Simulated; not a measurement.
# Al2H: properties of a relaxed candidate

This session takes a relaxed cell of Al2H and sets out to compute bands, density of states and charges.

Computed with an electronic-structure code (DFT PBE, scalar-relativistic, plane waves, PAW, unless a step's input says otherwise).

1 further run of the same task is left out (set aside as unsound or not needed).

## (1) The system as given

Symmetry: P-3m1, No. 164, trigonal system. Conventional cell: a = 2.854 Å, b = 2.854 Å, c = 5.068 Å, α = 90.00°, β = 90.00°, γ = 120.00°. Al (site symmetry 3m) has 3 H at 2.14 Å as nearest neighbours. H (site symmetry -3m) has 6 Al at 2.14 Å as nearest neighbours.

Structure file:

```xyz
3
Lattice="2.8539 0.0000 0.0000 -1.4270 2.4716 0.0000 0.0000 0.0000 5.0685" Properties=species:S:1:pos:R:3 pbc="T T T"
Al    0.0000    1.6477    1.3631
Al    1.4270    0.8239    3.7054
H     0.0000    0.0000    0.0000
```

It is the end of an earlier relaxation with the same method, from a database cell with other species swapped in; it needn't be the stable form of this composition. At a tolerance of 0.05 Å it has space group P-3m1 (No. 164); it has 11.92 Å³/atom, an uncorrected energy of +0.27 eV/atom over the elements.

## (2) Static run: bands, density of states and charges

input.yaml

```yaml
crystal:
  lattice:
    - [2.8539002786, 0.0, 0.0]
    - [-1.4269501393, 2.4715501411, 0.0]
    - [0.0, 0.0, 5.0684708891]
  atoms:
    - { symbol: Al, position: [0.3333333333, 0.6666666667, 0.2689286341] }
    - { symbol: Al, position: [0.6666666667, 0.3333333333, 0.7310713659] }
    - { symbol: H, position: [0.0, 0.0, 0.0] }
basis:
  ecutwfc: 420
kpoints:
  mp_grid: { grid: [18, 18, 10] }
  band_path:
    path:
      - [[0.0, 0.0, 0.0], [0.5, 0.0, 0.0], [0.33333333, 0.33333333, 0.0], [0.0, 0.0, 0.0], [0.0, 0.0, 0.5], [0.5, 0.0, 0.5], [0.33333333, 0.33333333, 0.5], [0.0, 0.0, 0.5]]
      - [[0.5, 0.0, 0.5], [0.5, 0.0, 0.0]]
      - [[0.33333333, 0.33333333, 0.5], [0.33333333, 0.33333333, 0.0]]
    npoints: 14
hamiltonian:
  xc: pbe
scf:
  occupations: { method: gaussian, width: 0.1 }
  n_extra_bands: 7
output:
  forces: true
  stress: true
  eigenvalues: true
  populations: true
  dos: { projected: true, de: 0.02, nscf_kmesh: { grid: [22, 22, 12] } }
  bader: true
  write_density: true
  write_potential: true
  elf: true
  volumetric_format: npy
```

The run is started by

```console
$ dft run input.yaml --threads 1 --pin off --max-ram 2560MiB --backend cpu --events-out ev --progress --plain --runs-dir out
```

Output:

```text
Warning: RAYON_NUM_THREADS=1 ignored (pool sized by the plan → 1); use --threads N
scf.n_extra_bands = 7 over 4 filled bands (N_el = 7.0): the run solves 11 bands
Engine: dft, x86_64-unknown-linux-gnu
Pseudopotentials: kind: paw
Pseudopotential: Al, paw, valence charge 3, recommended cutoff 420 eV (normal), Al.paw
Pseudopotential: H, paw, valence charge 1, recommended cutoff 420 eV (normal), H.paw
Functional definition: PBE
  parameter kappa = 0.804
  parameter beta = 0.06672455060314922
  exchange = pbe_x(kappa = kappa, mu = beta*pi^2/3)
  correlation = pbe_c(beta = beta)
Crystal: 3 atoms, lattice volume = 35.751 Å³
Basis set: ecut = 420 eV, 713 PW (Γ), exchange–correlation on 40×40×72 points (8 copies of the dense FFT grid, shifted against one another)
Bands: 11, of which v1, the nominal top of the filled ones, is band 4 counted from 1 (3 counted from 0)
Symmetry: 12 space group operations
Space group: P-3m1 (ITA 164), of the structure as read, at distance tolerance 3.3e-5 Å
k-points: 330 of 3240
Non-local potential: Al, projectors of the file, l = 0: 2, l = 1: 2, l = 2: 1
Non-local potential: H, projectors of the file, l = 0: 2, l = 1: 1
PAW form: soft (Blöchl's): semilocal exchange-correlation on the pseudo side does not see the compensation charge
PAW one-centre angular grid: Al, 110 points (default); XC on 64 Gauss nodes
PAW one-centre angular grid: H, 110 points (default); XC on 64 Gauss nodes
Initial density: superposition of atomic densities (neutral atoms: chi_scale 0, normalization atom), corrected by the library's trained network
Initial wavefunctions: pseudopotential atomic-orbital guess
Functional: x = pbe(κ = 0.804, μ = 0.2195149727645171), c = pbe(β = 0.06672455060314922)
SCF iter   1: F=—  HF=-1090.077561 eV  |F-HF|=—  |Δ(HF+E_count)|=         —  Δρ=2.82e-3  dr2=2.98e-3  ethr=1.77e-3  ⟨swp⟩=5.3  Hψ=24288  notcnv=0  defer=29
preconditioner: auto → none  [metal: Δε(μ)=0.008 eV  Ē_g=11.816 eV  σ=0.100 eV  W_gap=0.05  n_scr=2 (ndim 8)  ℏωp=16.4 eV  f_vac=0.000  D(μ)=1.00/eV (n_scr^D=2)  sad-step TF]
SCF iter   2: F=—  HF=-1090.077257 eV  |F-HF|=—  |Δ(HF+E_count)|=   3.04e-4  Δρ=1.59e-3  dr2=9.80e-4  ethr=4.25e-5  ⟨swp⟩=1.0  Hψ=6271  notcnv=0  defer=84
SCF iter   3: F=—  HF=-1090.077128 eV  |F-HF|=—  |Δ(HF+E_count)|=   1.29e-4  Δρ=2.39e-4  dr2=1.01e-4  ethr=1.40e-5  ⟨swp⟩=1.7  Hψ=3587  notcnv=0  defer=84
SCF iter   4: F=—  HF=-1090.077108 eV  |F-HF|=—  |Δ(HF+E_count)|=   2.06e-5  Δρ=1.53e-4  dr2=1.94e-5  ethr=1.45e-6  ⟨swp⟩=1.9  Hψ=3368  notcnv=0  defer=84
SCF iter   5: F=—  HF=-1090.077092 eV  |F-HF|=—  |Δ(HF+E_count)|=   1.62e-5  Δρ=5.09e-5  dr2=1.42e-6  ethr=2.77e-7  ⟨swp⟩=1.0  Hψ=2927  notcnv=0  defer=84
SCF iter   6: F=-1090.077092 eV  HF=-1090.077092 eV  |F-HF|=8.37e-9  |Δ(HF+E_count)|=   1.86e-7  Δρ=6.75e-6  dr2=1.67e-8  ethr=1.43e-9  ⟨swp⟩=9.0  Hψ=20620  notcnv=0
SCF 1 converged in 6 iterations: F = -1090.077092 eV  dr2 = 1.67e-8
NSCF: frozen V_eff on 129 k-points
NSCF: frozen V_eff on 564 k-points
SCF converged after 6 iterations
Free energy (F): -1090.077092 eV
Harris-Foulkes:  -1090.077092 eV  (|F-HF|=8.37e-9)
Internal energy: -1090.072101 eV  (E = F + TS)
E sigma→0 (E₀):  -1090.074596 eV
Entropy (-TS):   -0.004991 eV (-1.664 meV/atom)
Fermi energy:    7.797667 eV
--- Per-component energies (eV) ---
  E_band       = 20.182600
  E_kinetic    = 58.948353
  E_local      = 11.904640  (includes V_loc(G=0)·N_el)
  E_nonlocal   = 21.849405
  E_hartree    = 2.472737
  E_xc         = -88.579242
  E_vxc        = -69.760014  (∫ρ·V_xc dr)
  E_paw        = -934.924823  (= ΣΔE_a)
  E_vpaw       = -7.704006  (= ΣTr[D̂ρ^β])
  E_aug_tail   = -0.001003  (compensation charges beyond the density's cutoff)
  E_ewald      = -161.742167
  E_smearing   = -0.004991  (= −TS)
  E_closure    = -0.000000  (closes the sum)
  Σ components = -1090.077092   (vs F -1090.077092, Δ=0.00e0)
--- Forces (eV/Å), atoms counted from 1 ---
  atom   1  Al     0.00000000     0.00000000     0.00036909
  atom   2  Al     0.00000000    -0.00000000    -0.00036909
  atom   3  H      0.00000000     0.00000000     0.00000000
  max |Σ_I F_I| component: 9.25e-18 eV/Å
--- Stress (GPa, compression-positive) ---
       -0.014088       0.000000       0.000000
        0.000000      -0.014088       0.000000
        0.000000      -0.000000       0.020274
  P = ⅓ Tr σ = -0.0026 GPa (-0.026 kbar)
--- Band table (eV; the first three rows and the last of 330) ---
  k-point 0: bands = ["-4.2451", "1.1496", "2.0778", "15.7391", "17.8904", "18.0308", "18.4206", "18.4206", "18.6111", "18.6111", "22.0357"]
  k-point 1: bands = ["-4.1939", "0.4795", "2.8569", "15.0014", "17.1243", "18.4700", "18.4700", "18.6553", "18.6553", "19.4837", "22.0929"]
  k-point 2: bands = ["-4.0436", "-0.3983", "4.0640", "13.4290", "16.9622", "18.6162", "18.6162", "18.7878", "18.7878", "20.9622", "21.5437"]
  k-point 329: bands = ["1.9847", "5.4095", "5.4095", "5.6922", "6.5218", "6.5218", "14.0387", "15.6877", "15.6877", "16.2352", "17.9440"]
--- Löwdin populations: 3 sites ---
  site symbol       q [e]
     0     Al      2.9135
     1     Al      2.9135
     2      H      1.0633
  spilling = 0.015683 (of n_electrons = 7.000000)
--- Bader charges: 3 sites ---
  site symbol  charge [e]  shift [e]
     0     Al      0.5004     0.0015
     1     Al      0.5004     0.0015
     2      H     -1.0008     0.0030
  estimated error of the sums over rays = 5.2e-4 e
```

Wall time 35 s (1 thread of Intel Xeon at 2.70GHz, shared host); peak memory 0.43 GiB.

By site:

```
atom  Löwdin electrons  Bader charge (e)  Bader volume (Å³)
 Al1              2.91             +0.50               13.9
 Al2              2.91             +0.50               13.9
  H3              1.06             -1.00                8.0
```

bands.tsv at the labelled points (eV, zero at the Fermi level; the bands nearest the Fermi level):

```
point  band 1  band 2  band 3  band 4  band 5  band 6  band 7  band 8
    Γ  -12.04   -6.65   -5.72    7.94   10.09   10.23   10.62   10.62
    M   -7.21   -5.23   -1.53   -0.37    0.05    0.71    5.53    6.37
    K   -6.12   -3.30   -3.30    0.45    1.03    1.81    1.81    2.88
    Γ  -12.04   -6.65   -5.72    7.94   10.09   10.23   10.62   10.62
    A  -11.17   -9.84    0.29    0.91    9.17   11.50   11.50   11.88
    L   -6.77   -4.11   -3.95   -3.51    4.69    5.95    6.69    6.74
    H   -5.81   -2.39   -2.39   -2.10   -1.28   -1.28    6.24    7.89
    A  -11.17   -9.84    0.29    0.91    9.17   11.50   11.50   11.88
    L   -6.77   -4.11   -3.95   -3.51    4.69    5.95    6.69    6.74
    M   -7.21   -5.23   -1.53   -0.37    0.05    0.71    5.53    6.37
    H   -5.81   -2.39   -2.39   -2.10   -1.28   -1.28    6.24    7.89
    K   -6.12   -3.30   -3.30    0.45    1.03    1.81    1.81    2.88
```

Counts of states by energy window (eV from the Fermi level), total and by projection:

```
from  to  total  Al 3s  Al 3p  H 1s
  -8  -7   0.69   0.13   0.37  0.18
  -7  -6   0.66   0.11   0.36  0.19
  -6  -5   0.39   0.10   0.24  0.05
  -5  -4   0.73   0.26   0.38  0.08
  -4  -3   0.54   0.18   0.30  0.04
  -3  -2   0.89   0.28   0.53  0.06
  -2  -1   0.82   0.25   0.46  0.09
  -1   0   0.87   0.27   0.49  0.08
   0   1   0.91   0.27   0.53  0.07
   1   2   0.94   0.25   0.57  0.06
   2   3   1.05   0.26   0.61  0.08
   3   4   1.05   0.24   0.61  0.08
   4   5   1.12   0.22   0.66  0.08
   5   6   1.22   0.19   0.76  0.08
```

Below -8 eV lie 1 or so more states.

Density in a lattice plane of the grid's cell (edges 2.85 and 5.07 Å, at 0.000 of the third edge), which holds H.

Values in e/Å³, 12 rows by 6 columns:
```
0.60 0.34 0.19 0.16 0.19 0.34
0.25 0.23 0.21 0.19 0.21 0.23
0.18 0.20 0.22 0.21 0.22 0.20
0.16 0.18 0.21 0.22 0.22 0.18
0.13 0.15 0.19 0.21 0.19 0.15
0.12 0.14 0.18 0.20 0.18 0.14
0.13 0.15 0.19 0.21 0.19 0.15
0.16 0.18 0.22 0.22 0.21 0.18
0.18 0.20 0.22 0.21 0.22 0.20
0.25 0.23 0.21 0.19 0.21 0.23
0.60 0.34 0.19 0.16 0.19 0.34
1.66 0.51 0.19 0.14 0.19 0.51
```
Columns run along the first of these edges and rows up along the second, over one cell in 6 and 12 even steps from the bottom left corner. Atoms in the plane (fractional): H at (0.00, 0.00).

ELF in the same plane.

Ten even steps from ' ' (0.26) to '@' (1.00):
```
@@@@%%++--....  ....--++%%@@
####**==::::::::::::::==**##
====----------------------==
::::::------------------::::
::::::--======--======--::::
::::----==============----::
..::::--==============--::::
......::--==========--::....
    ..::::--======--::::..  
      ..::----==----::..    
    ..::::--======--::::..  
......::--==========--::....
..::::--==============--::::
::::----==============----::
::::::--======--======--::::
::::::------------------::::
====----------------------==
####**==::::::::::::::==**##
@@@@%%++--....  ....--++%%@@
@@@@@@**--..      ..--**@@@@
```
Columns run along the first of these edges and rows up along the second, over one cell in 14 and 20 even steps from the bottom left corner. Atoms in the plane (fractional): H at (0.00, 0.00).

Both are smooth fields of the valence electrons: close to the nuclei they are not physical.

The highest ELF values outside the cores: 1.00 at H; 0.69 beside Al, off the lines to its neighbours, 1.2 Å from Al.

## (3) Variant: ecutrho_ratio 4, mixing.algorithm msr1, mixing.beta 0.5, ecutwfc left out

input.yaml

```yaml
crystal:
  lattice:
    - [2.8539002786, 0.0, 0.0]
    - [-1.4269501393, 2.4715501411, 0.0]
    - [0.0, 0.0, 5.0684708891]
  atoms:
    - { symbol: Al, position: [0.3333333333, 0.6666666667, 0.2689286341] }
    - { symbol: Al, position: [0.6666666667, 0.3333333333, 0.7310713659] }
    - { symbol: H, position: [0.0, 0.0, 0.0] }
basis:
  ecutrho_ratio: 4
kpoints:
  mp_grid: { grid: [18, 18, 10] }
hamiltonian:
  xc: pbe
scf:
  occupations: { method: gaussian, width: 0.1 }
  mixing: { algorithm: msr1, beta: 0.5 }
output:
  forces: true
  eigenvalues: true
  stress: true
```

The run is started by

```console
$ dft run input.yaml --threads 1 --pin off --max-ram 2560MiB --backend cpu --events-out ev --progress --plain --runs-dir out
```

Output:

```text
Warning: RAYON_NUM_THREADS=1 ignored (pool sized by the plan → 1); use --threads N
[... 9 set-up lines as earlier in the session ...]
Crystal: 3 atoms, lattice volume = 35.751 Å³
Basis set: ecut = 420 eV, 713 PW (Γ), exchange–correlation on 40×40×72 points (8 copies of the dense FFT grid, shifted against one another)
Bands: 8, of which v1, the nominal top of the filled ones, is band 4 counted from 1 (3 counted from 0)
[... 2 set-up lines as earlier in the session ...]
k-points: 330 of 3240
[... 8 set-up lines as earlier in the session ...]
SCF iter   1: F=—  HF=-1090.077515 eV  |F-HF|=—  |Δ(HF+E_count)|=         —  Δρ=2.83e-3  dr2=2.99e-3  ethr=1.77e-3  ⟨swp⟩=5.3  Hψ=20251  notcnv=0
preconditioner: auto → none  [metal: Δε(μ)=0.008 eV  Ē_g=9.429 eV  σ=0.100 eV  W_gap=0.05  n_scr=2 (ndim 8)  ℏωp=16.4 eV  f_vac=0.000  D(μ)=1.00/eV (n_scr^D=2)  sad-step TF]
SCF iter   2: F=—  HF=-1090.077256 eV  |F-HF|=—  |Δ(HF+E_count)|=   2.59e-4  Δρ=1.59e-3  dr2=9.78e-4  ethr=4.27e-5  ⟨swp⟩=1.0  Hψ=5284  notcnv=0  defer=1
SCF iter   3: F=—  HF=-1090.077132 eV  |F-HF|=—  |Δ(HF+E_count)|=   1.23e-4  Δρ=2.52e-4  dr2=1.14e-4  ethr=1.40e-5  ⟨swp⟩=1.9  Hψ=3436  notcnv=0  defer=1
SCF iter   4: F=—  HF=-1090.077108 eV  |F-HF|=—  |Δ(HF+E_count)|=   2.43e-5  Δρ=1.52e-4  dr2=1.83e-5  ethr=1.63e-6  ⟨swp⟩=2.0  Hψ=3069  notcnv=0  defer=1
SCF iter   5: F=—  HF=-1090.077092 eV  |F-HF|=—  |Δ(HF+E_count)|=   1.62e-5  Δρ=4.84e-5  dr2=1.19e-6  ethr=2.61e-7  ⟨swp⟩=1.1  Hψ=2598  notcnv=0  defer=1
SCF iter   6: F=-1090.077092 eV  HF=-1090.077092 eV  |F-HF|=4.23e-9  |Δ(HF+E_count)|=   1.30e-7  Δρ=5.85e-6  dr2=1.06e-8  ethr=1.43e-9  ⟨swp⟩=4.1  Hψ=10833  notcnv=0
SCF 1 converged in 6 iterations: F = -1090.077092 eV  dr2 = 1.06e-8
SCF converged after 6 iterations
Free energy (F): -1090.077092 eV
Harris-Foulkes:  -1090.077092 eV  (|F-HF|=4.23e-9)
Internal energy: -1090.072101 eV  (E = F + TS)
E sigma→0 (E₀):  -1090.074596 eV
Entropy (-TS):   -0.004991 eV (-1.664 meV/atom)
Fermi energy:    7.797669 eV
--- Per-component energies (eV) ---
  E_band       = 20.182616
  E_kinetic    = 58.948335
  E_local      = 11.904685  (includes V_loc(G=0)·N_el)
  E_nonlocal   = 21.849410
  E_hartree    = 2.472702
  E_xc         = -88.579237
  E_vxc        = -69.760008  (∫ρ·V_xc dr)
  E_paw        = -934.924826  (= ΣΔE_a)
  E_vpaw       = -7.704009  (= ΣTr[D̂ρ^β])
  E_aug_tail   = -0.001003  (compensation charges beyond the density's cutoff)
  E_ewald      = -161.742167
  E_smearing   = -0.004991  (= −TS)
  E_closure    = -0.000000  (closes the sum)
  Σ components = -1090.077092   (vs F -1090.077092, Δ=0.00e0)
--- Forces (eV/Å), atoms counted from 1 ---
  atom   1  Al     0.00000000     0.00000000     0.00039581
  atom   2  Al    -0.00000000    -0.00000000    -0.00039581
  atom   3  H     -0.00000000    -0.00000000     0.00000000
  max |Σ_I F_I| component: 9.25e-18 eV/Å
--- Stress (GPa, compression-positive) ---
       -0.014095       0.000000       0.000000
        0.000000      -0.014095      -0.000000
        0.000000      -0.000000       0.020251
  P = ⅓ Tr σ = -0.0026 GPa (-0.026 kbar)
--- Band table (eV; the first three rows and the last of 330) ---
  k-point 0: bands = ["-4.2450", "1.1496", "2.0778", "15.7392", "17.8904", "18.0308", "18.4206", "18.4206"]
  k-point 1: bands = ["-4.1939", "0.4795", "2.8569", "15.0014", "17.1244", "18.4700", "18.4700", "18.6553"]
  k-point 2: bands = ["-4.0435", "-0.3983", "4.0640", "13.4290", "16.9622", "18.6162", "18.6162", "18.7878"]
  k-point 329: bands = ["1.9847", "5.4095", "5.4095", "5.6922", "6.5218", "6.5218", "14.0387", "15.6877"]
```

It took 5.2 s on 1 thread of Intel Xeon at 2.70GHz, shared host; peak memory 0.39 GiB.

```
    run     ending  energy change  pressure (GPa)  gap (eV)  force (eV/Å)  cycles   time
 step 2  converged              0             0.0      0.00          0.00       6   35 s
variant  converged   0.0 meV/atom             0.0      0.00          0.00       6  5.2 s
```

Energy and cycle count are those of the reference, so the change (mixing) left the result and the number of cycles as they were.

## (4) Outcome

```
                 quantity                 value
                      gap          none (metal)
states at the Fermi level  0.77 per eV per cell
            Bader charges   Al +0.50, H -1.00 e
```

What this shows: Bands cross the Fermi level: a metal at this level of theory. Of the projected weight within 0.25 eV of the Fermi level, the largest part is Al 3p (57 %) and Al 3s (34 %). Charge transfer between the atoms is strong (Bader charges up to 1.0 e).
